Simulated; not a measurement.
# BN: a line through a two-coordinate scan

One line of a two-coordinate grid on BN (P6_3/mmc, No. 194; 4 atoms in the cell): amplitude of mode 10 (1386 cm⁻¹) is varied, at amplitude of mode 6 (113 cm⁻¹) = −0.172 Å.

Program: an electronic-structure code. Level of theory: DFT LDA, scalar-relativistic, plane waves, PAW. These are calculated values, not measurements.

2 further runs of the same task are left out: 2 set aside as unsound or not needed.

**1. Starting point**

The structure is hexagonal, space group P6_3/mmc (No. 194). Conventional cell: a = 2.488 Å, b = 2.488 Å, c = 6.495 Å, α = 90.00°, β = 90.00°, γ = 120.00°. B (site symmetry -6m2) has 3 N at 1.44 Å as nearest neighbours. N (site symmetry -6m2) is surrounded by 3 B at 1.44 Å.

Coordinates:

```cif
data_structure
_symmetry_space_group_name_H-M 'P 1'
_symmetry_Int_Tables_number 1
_cell_length_a 2.4884
_cell_length_b 2.4884
_cell_length_c 6.4953
_cell_angle_alpha 90.000
_cell_angle_beta 90.000
_cell_angle_gamma 120.000
_cell_volume 34.83
loop_
_atom_site_label
_atom_site_type_symbol
_atom_site_fract_x
_atom_site_fract_y
_atom_site_fract_z
_atom_site_occupancy
B1 B 0.33333 0.66667 0.25000 1
B2 B 0.66667 0.33333 0.75000 1
N1 N 0.33333 0.66667 0.75000 1
N2 N 0.66667 0.33333 0.25000 1
```

This cell was relaxed beforehand with the same method: volume 8.71 Å³/atom, gap on the mesh 4.07 eV.

**2. What is varied**

The energy is mapped over two normal modes frozen in (zone-centre modes of the cell shown).

The axes are (1) amplitude of mode 6 (113 cm⁻¹), largest displacement: 9 values from −0.229 Å; (2) amplitude of mode 10 (1386 cm⁻¹), largest displacement: 9 values from −0.067 Å.

Nothing else is relaxed (the cell and all other modes fixed). Energies count from the relaxed high-symmetry cell. Points are written as (first, second).

The modes come from a phonon run on the reference cell, made beforehand.

The patterns, per unit of each coordinate (Å):

```
atom     x1     y1      z1      x2     y2     z2
  B1  0.000  0.000   1.000   1.000  0.000  0.000
  B2  0.000  0.000  -1.000  -0.005  0.000  0.000
  N3  0.000  0.000  -0.992   0.004  0.000  0.000
  N4  0.000  0.000   0.992  -0.772  0.000  0.000
```

**3. Grid point (−0.172 Å, −0.067 Å)**

input.yaml

```yaml
crystal:
  lattice:
    - [2.4883517136, 0.0, 0.0]
    - [-1.2441758568, 2.1549757975, 0.0]
    - [0.0, 0.0, 6.4952714786]
  atoms:
    - { symbol: B, position: [0.3064078792, 0.6666666667, 0.2235499893] }
    - { symbol: B, position: [0.6667932326, 0.3333333333, 0.7764500107] }
    - { symbol: "N", position: [0.3332220625, 0.6666666667, 0.7762324441] }
    - { symbol: "N", position: [0.6874601665, 0.3333333333, 0.2237675559] }
basis:
  ecutwfc: 520.0
kpoints:
  mp_grid: { grid: [12, 12, 4] }
hamiltonian:
  xc: lda
  pseudopotentials: { kind: paw, paw: { folder: soft_1 } }
scf:
  occupations: { method: gaussian, width: 0.05 }
output:
  forces: true
  stress: true
  eigenvalues: true
```

On the command line:

```bash
$ dft run input.yaml --threads 1 --pin off --max-ram 2048MiB --backend cpu --events-out ev --progress --plain --runs-dir out
```

The program printed, cut to the lines that bear on the results:

```text
Warning: <dir> the record states the generating functional pbe (its physics header spells it `PBE`), which answers neither for hamiltonian.xc's functional nor for the lda family's — results may be inconsistent (PPs are generated against a specific XC)
[...]
Warning: RAYON_NUM_THREADS=1 ignored (pool sized by the plan → 1); use --threads N
[...]
Pseudopotentials: kind: paw
Pseudopotential: B, paw, valence charge 3, recommended cutoff 420 eV (normal), <dir>
Pseudopotential: N, paw, valence charge 5, recommended cutoff 420 eV (normal), <dir>
Functional definition: SPW92
[...]
Crystal: 4 atoms, lattice volume = 34.830 Å³
Basis set: ecut = 520 eV, 961 PW (Γ)
Bands: 12, of which v1, the nominal top of the filled ones, is band 8 counted from 1 (7 counted from 0)
Symmetry: 1 space group operations
Space group: P1 (ITA 1), of the structure as read, at distance tolerance 3.3e-5 Å
k-points: 292 of 576 (time reversal used)
[...]
SCF iter   1: F=—  HF=-1055.355707 eV  |F-HF|=—  |Δ(HF+E_count)|=         —  Δρ=1.53e-1  dr2=7.76e0  ethr=3.10e-3  ⟨swp⟩=6.4  Hψ=21368  notcnv=0
[...]
SCF iter   8: F=-1052.368253 eV  HF=-1052.368253 eV  |F-HF|=2.59e-9  |Δ(HF+E_count)|=   5.72e-8  Δρ=5.49e-6  dr2=5.02e-9  ethr=6.25e-10  ⟨swp⟩=5.9  Hψ=19234  notcnv=0
[...]
SCF converged after 8 iterations
Free energy (F): -1052.368253 eV
[...]
E sigma→0 (E₀):  -1052.368253 eV
Fermi energy:    6.758403 eV
[...]
--- Forces (eV/Å), atoms counted from 1 ---
  atom   1  B      5.16363579     0.97611569     0.09896968
  atom   2  B     -0.02510767    -0.00085981    -0.10213964
  atom   3  N      0.03252848     0.00543639    -0.14583300
  atom   4  N     -5.17103786    -0.98068816     0.14904935
[...]
--- Stress (GPa, compression-positive) ---
        5.707627       8.104692      -0.111256
        8.104693       3.408159      -0.052746
       -0.111256      -0.052746       1.929268
  P = ⅓ Tr σ = 3.6817 GPa (36.817 kbar)
--- Band table (eV; the first three rows and the last of 292) ---
  k-point 0: bands = ["-13.0000", "-12.5171", "-1.8411", "0.8410", "2.1446", "3.4880", "3.4997", "4.8873", "9.8796", "14.6659", "15.5246", "16.4488"]
[...]
```

Run time: 34 s. Hardware: 1 thread of Arm Neoverse N1, shared host; peak memory 0.44 GiB.

On the map this point reads 343 meV.

**4. Grid point (−0.172 Å, −0.050 Å)**

input.yaml

```yaml
crystal:
  lattice:
    - [2.4883517136, 0.0, 0.0]
    - [-1.2441758568, 2.1549757975, 0.0]
    - [0.0, 0.0, 6.4952714786]
  atoms:
    - { symbol: B, position: [0.3131191491, 0.6666666667, 0.2235499893] }
    - { symbol: B, position: [0.6667616856, 0.3333333333, 0.7764500107] }
    - { symbol: "N", position: [0.3332497972, 0.6666666667, 0.7762324441] }
    - { symbol: "N", position: [0.6822773091, 0.3333333333, 0.2237675559] }
basis:
  ecutwfc: 520.0
kpoints:
  mp_grid: { grid: [12, 12, 4] }
hamiltonian:
  xc: lda
  pseudopotentials: { kind: paw, paw: { folder: soft_1 } }
scf:
  occupations: { method: gaussian, width: 0.05 }
output:
  forces: true
  stress: true
  eigenvalues: true
```

On the command line:

```bash
$ dft run input.yaml --threads 1 --pin off --max-ram 2048MiB --backend cpu --events-out ev --progress --plain --runs-dir out
```

The program printed, cut to the lines that bear on the results:

```text
Warning: <dir> the record states the generating functional pbe (its physics header spells it `PBE`), which answers neither for hamiltonian.xc's functional nor for the lda family's — results may be inconsistent (PPs are generated against a specific XC)
[...]
Warning: RAYON_NUM_THREADS=1 ignored (pool sized by the plan → 1); use --threads N
[...]
Pseudopotentials: kind: paw
Pseudopotential: B, paw, valence charge 3, recommended cutoff 420 eV (normal), <dir>
Pseudopotential: N, paw, valence charge 5, recommended cutoff 420 eV (normal), <dir>
Functional definition: SPW92
[...]
Crystal: 4 atoms, lattice volume = 34.830 Å³
Basis set: ecut = 520 eV, 961 PW (Γ)
Bands: 12, of which v1, the nominal top of the filled ones, is band 8 counted from 1 (7 counted from 0)
Symmetry: 1 space group operations
Space group: P1 (ITA 1), of the structure as read, at distance tolerance 3.3e-5 Å
k-points: 292 of 576 (time reversal used)
[...]
SCF iter   1: F=—  HF=-1055.445081 eV  |F-HF|=—  |Δ(HF+E_count)|=         —  Δρ=1.51e-1  dr2=7.65e0  ethr=3.10e-3  ⟨swp⟩=6.3  Hψ=21302  notcnv=0
[...]
SCF iter   8: F=-1052.501778 eV  HF=-1052.501778 eV  |F-HF|=2.87e-9  |Δ(HF+E_count)|=   5.62e-8  Δρ=5.39e-6  dr2=5.13e-9  ethr=6.25e-10  ⟨swp⟩=5.8  Hψ=19150  notcnv=0
[...]
SCF converged after 8 iterations
Free energy (F): -1052.501778 eV
[...]
E sigma→0 (E₀):  -1052.501778 eV
Fermi energy:    6.761791 eV
[...]
--- Forces (eV/Å), atoms counted from 1 ---
  atom   1  B      3.85690442     0.54329269     0.10032108
  atom   2  B     -0.01869938    -0.00048400    -0.10208886
  atom   3  N      0.02399475     0.00309660    -0.14680814
  atom   4  N     -3.86218523    -0.54590257     0.14862080
[...]
--- Stress (GPa, compression-positive) ---
        3.292567       5.894105      -0.080493
        5.894105       1.988590      -0.029992
       -0.080493      -0.029992       1.941369
  P = ⅓ Tr σ = 2.4075 GPa (24.075 kbar)
--- Band table (eV; the first three rows and the last of 292) ---
  k-point 0: bands = ["-12.9966", "-12.5135", "-1.8331", "0.8527", "2.4746", "3.4964", "3.5041", "4.5529", "9.8833", "15.0723", "15.5274", "16.4585"]
[...]
```

Run time: 35 s. Hardware: 1 thread of Arm Neoverse N1, shared host; peak memory 0.44 GiB.

Energy on the map's scale: 210 meV.

**5. Variant: ecutwfc 300 eV, ecutrho_ratio 4, mp_grid.grid [4, 4, 1]**

Edit input.yaml of step 4 so:

```diff
@@ -11,5 +11,6 @@
 basis:
-  ecutwfc: 520.0
+  ecutwfc: "300 eV"
+  ecutrho_ratio: 4
 kpoints:
-  mp_grid: { grid: [12, 12, 4] }
+  mp_grid: { grid: [4, 4, 1] }
 hamiltonian:
@@ -21,3 +22,3 @@
   forces: true
+  eigenvalues: true
   stress: true
-  eigenvalues: true
```

On the command line:

```bash
$ dft run input.yaml --threads 1 --pin off --max-ram 2048MiB --backend cpu --events-out ev --progress --plain --runs-dir out
```

The program printed:

```text
Warning: basis.ecutwfc = 300 eV is below the records' recommended 420 eV, and the density's cutoff is lower with it unless basis.ecutrho_ratio is high enough to keep the records' density cutoff: compare with a run at a higher cutoff
Warning: basis.ecutrho_ratio = 4 (ecutrho = 1200 eV) is below the records' recommended 1680 eV
Warning: <dir> the record states the generating functional pbe (its physics header spells it `PBE`), which answers neither for hamiltonian.xc's functional nor for the lda family's — results may be inconsistent (PPs are generated against a specific XC)
Warning: <dir> the record states the generating functional pbe (its physics header spells it `PBE`), which answers neither for hamiltonian.xc's functional nor for the lda family's — results may be inconsistent (PPs are generated against a specific XC)
Warning: RAYON_NUM_THREADS=1 ignored (pool sized by the plan → 1); use --threads N
Engine: dft, aarch64-unknown-linux-gnu
Pseudopotentials: kind: paw
Pseudopotential: B, paw, valence charge 3, recommended cutoff 420 eV (normal), <dir>
Pseudopotential: N, paw, valence charge 5, recommended cutoff 420 eV (normal), <dir>
Functional definition: SPW92
  exchange = slater_x
  correlation = pw_c
Crystal: 4 atoms, lattice volume = 34.830 Å³
Basis set: ecut = 300 eV, 415 PW (Γ)
Bands: 12, of which v1, the nominal top of the filled ones, is band 8 counted from 1 (7 counted from 0)
Symmetry: 1 space group operations
Space group: P1 (ITA 1), of the structure as read, at distance tolerance 3.3e-5 Å
k-points: 10 of 16 (time reversal used)
Non-local potential: B, projectors of the file, l = 0: 2, l = 1: 2, l = 2: 1
Non-local potential: N, projectors of the file, l = 0: 2, l = 1: 2, l = 2: 1
PAW form: soft (Blöchl's): semilocal exchange-correlation on the pseudo side does not see the compensation charge
PAW frozen core: B, regenerated for the run's functional, and the local potential with it (the file was generated under x = pbe(κ = 0.804, μ = 0.2195149727645171), c = pbe(β = 0.06672455060314922))
PAW frozen core: N, regenerated for the run's functional, and the local potential with it (the file was generated under x = pbe(κ = 0.804, μ = 0.2195149727645171), c = pbe(β = 0.06672455060314922))
PAW one-centre angular grid: B, 110 points (default); XC on 64 Gauss nodes
PAW one-centre angular grid: N, 110 points (default); XC on 64 Gauss nodes
Initial density: superposition of atomic densities (chi_scale 0.1, normalization cell, long waves kept (reshape's long-wave potential 0.02 eV rms))
Initial wavefunctions: pseudopotential atomic-orbital guess
Functional: x = slater, c = lda
SCF iter   1: F=—  HF=-1054.698544 eV  |F-HF|=—  |Δ(HF+E_count)|=         —  Δρ=1.49e-1  dr2=7.45e0  ethr=3.10e-3  ⟨swp⟩=5.7  Hψ=695  notcnv=0
preconditioner: auto → none  [insulator: Δε(μ)=5.665 eV  Ē_g=17.050 eV  σ=0.050 eV  W_gap=1.00  n_scr=4 (ndim 8)  ℏωp=25.2 eV  f_vac=0.000  D(μ)=0.00/eV (n_scr^D=0)  ε∞_Penn≈3.2]
SCF iter   2: F=—  HF=-1052.083531 eV  |F-HF|=—  |Δ(HF+E_count)|=    2.62e0  Δρ=6.80e-2  dr2=8.64e-1  ethr=3.10e-3  ⟨swp⟩=3.0  Hψ=356  notcnv=0
SCF iter   3: F=—  HF=-1051.818517 eV  |F-HF|=—  |Δ(HF+E_count)|=   2.65e-1  Δρ=2.43e-2  dr2=9.84e-2  ethr=3.10e-3  ⟨swp⟩=3.0  Hψ=311  notcnv=0
SCF iter   4: F=—  HF=-1051.788529 eV  |F-HF|=—  |Δ(HF+E_count)|=   3.00e-2  Δρ=3.76e-3  dr2=7.40e-3  ethr=6.15e-4  ⟨swp⟩=3.0  Hψ=238  notcnv=0
SCF iter   5: F=—  HF=-1051.786597 eV  |F-HF|=—  |Δ(HF+E_count)|=   1.93e-3  Δρ=1.13e-3  dr2=3.80e-4  ethr=4.63e-5  ⟨swp⟩=2.4  Hψ=209  notcnv=0
SCF iter   6: F=—  HF=-1051.786547 eV  |F-HF|=—  |Δ(HF+E_count)|=   4.96e-5  Δρ=2.12e-4  dr2=1.07e-5  ethr=2.38e-6  ⟨swp⟩=2.5  Hψ=199  notcnv=0
SCF iter   7: F=—  HF=-1051.786546 eV  |F-HF|=—  |Δ(HF+E_count)|=   1.46e-6  Δρ=2.31e-5  dr2=1.10e-7  ethr=6.70e-8  ⟨swp⟩=2.1  Hψ=153  notcnv=0
SCF iter   8: F=-1051.786546 eV  HF=-1051.786546 eV  |F-HF|=3.81e-9  |Δ(HF+E_count)|=   4.73e-8  Δρ=5.12e-6  dr2=5.49e-9  ethr=6.25e-10  ⟨swp⟩=5.8  Hψ=640  notcnv=0
SCF 1 converged in 8 iterations: F = -1051.786546 eV  dr2 = 5.49e-9
SCF converged after 8 iterations
Free energy (F): -1051.786546 eV
Harris-Foulkes:  -1051.786546 eV  (|F-HF|=3.81e-9)
Internal energy: -1051.786546 eV  (E = F + TS)
E sigma→0 (E₀):  -1051.786546 eV
Fermi energy:    6.674295 eV
--- Per-component energies (eV) ---
  E_band       = -36.028452
  E_kinetic    = 367.463359
  E_local      = -683.503418  (includes V_loc(G=0)·N_el)
  E_nonlocal   = 87.985246
  E_hartree    = 234.650498
  E_xc         = -183.179234
  E_vxc        = -227.204140  (∫ρ·V_xc dr)
  E_paw        = -383.394029  (= ΣΔE_a)
  E_vpaw       = -50.080027  (= ΣTr[D̂ρ^β])
  E_aug_tail   = 0.010138  (compensation charges beyond the density's cutoff)
  E_ewald      = -492.070862
  E_core_change = 0.251757  (= ΣΔE_core)
  E_smearing   = -0.000000  (= −TS)
  E_closure    = 0.000000  (closes the sum)
  Σ components = -1051.786546   (vs F -1051.786546, Δ=0.00e0)
--- Forces (eV/Å), atoms counted from 1 ---
  atom   1  B      3.94075612     0.51097060     0.08111137
  atom   2  B     -0.01586651    -0.00082793    -0.08232162
  atom   3  N      0.02529335     0.00505897    -0.15498100
  atom   4  N     -3.95018591    -0.51520319     0.15622613
  max |Σ_I F_I| component: 3.49e-5 eV/Å
--- Stress (GPa, compression-positive) ---
        4.582188       6.283000      -0.058034
        6.283000       3.448180      -0.028950
       -0.058034      -0.028950       6.574622
  P = ⅓ Tr σ = 4.8683 GPa (48.683 kbar)
--- Band table (eV; the first three rows and the last of 10) ---
  k-point 0: bands = ["-12.9678", "-12.4865", "-1.7821", "0.9067", "2.5419", "3.5587", "3.5670", "4.6195", "9.8854", "15.1358", "15.6491", "16.5248"]
  k-point 1: bands = ["-11.7653", "-11.3476", "-0.4468", "-0.2333", "-0.0534", "1.8954", "2.2119", "2.3638", "11.6911", "13.7225", "14.2730", "15.1745"]
  k-point 2: bands = ["-9.6342", "-9.5130", "-4.1004", "-3.9956", "0.6818", "0.8594", "3.1606", "4.5105", "8.8884", "10.6507", "14.3590", "14.7839"]
  k-point 9: bands = ["-9.5913", "-9.4199", "-4.0705", "-3.8673", "0.2425", "0.7075", "2.9782", "4.4428", "9.0332", "11.0940", "14.4423", "14.8343"]
```

It took 0.95 s on 1 thread of Arm Neoverse N1, shared host; peak memory 0.22 GiB.

```
    run     ending    energy change  pressure (GPa)  gap (eV)  force (eV/Å)  cycles    time
 step 4  converged                0             2.4      3.87          3.90       8    35 s
variant  converged  +178.8 meV/atom             4.9      4.11          3.99       8  0.95 s
```

Changing the cutoff and k-point mesh moves the energy by +178.8 meV/atom, and the pressure goes from 2.4 to 4.9 GPa, the gap on the mesh goes from 3.87 to 4.11 eV and the largest force goes from 3.90 to 3.99 eV/Å. More than one kind of setting changed, and this run alone doesn't tell their shares apart. A gap read on a mesh depends on which points the mesh holds, and a coarse mesh shifts the density too. The log warns that the cutoff is under what these potentials recommend, so the shift holds truncation error. Cost: 0.95 s against 35 s. These settings are too coarse to quote as the system's properties.

(Continued in part 2 of 2.)
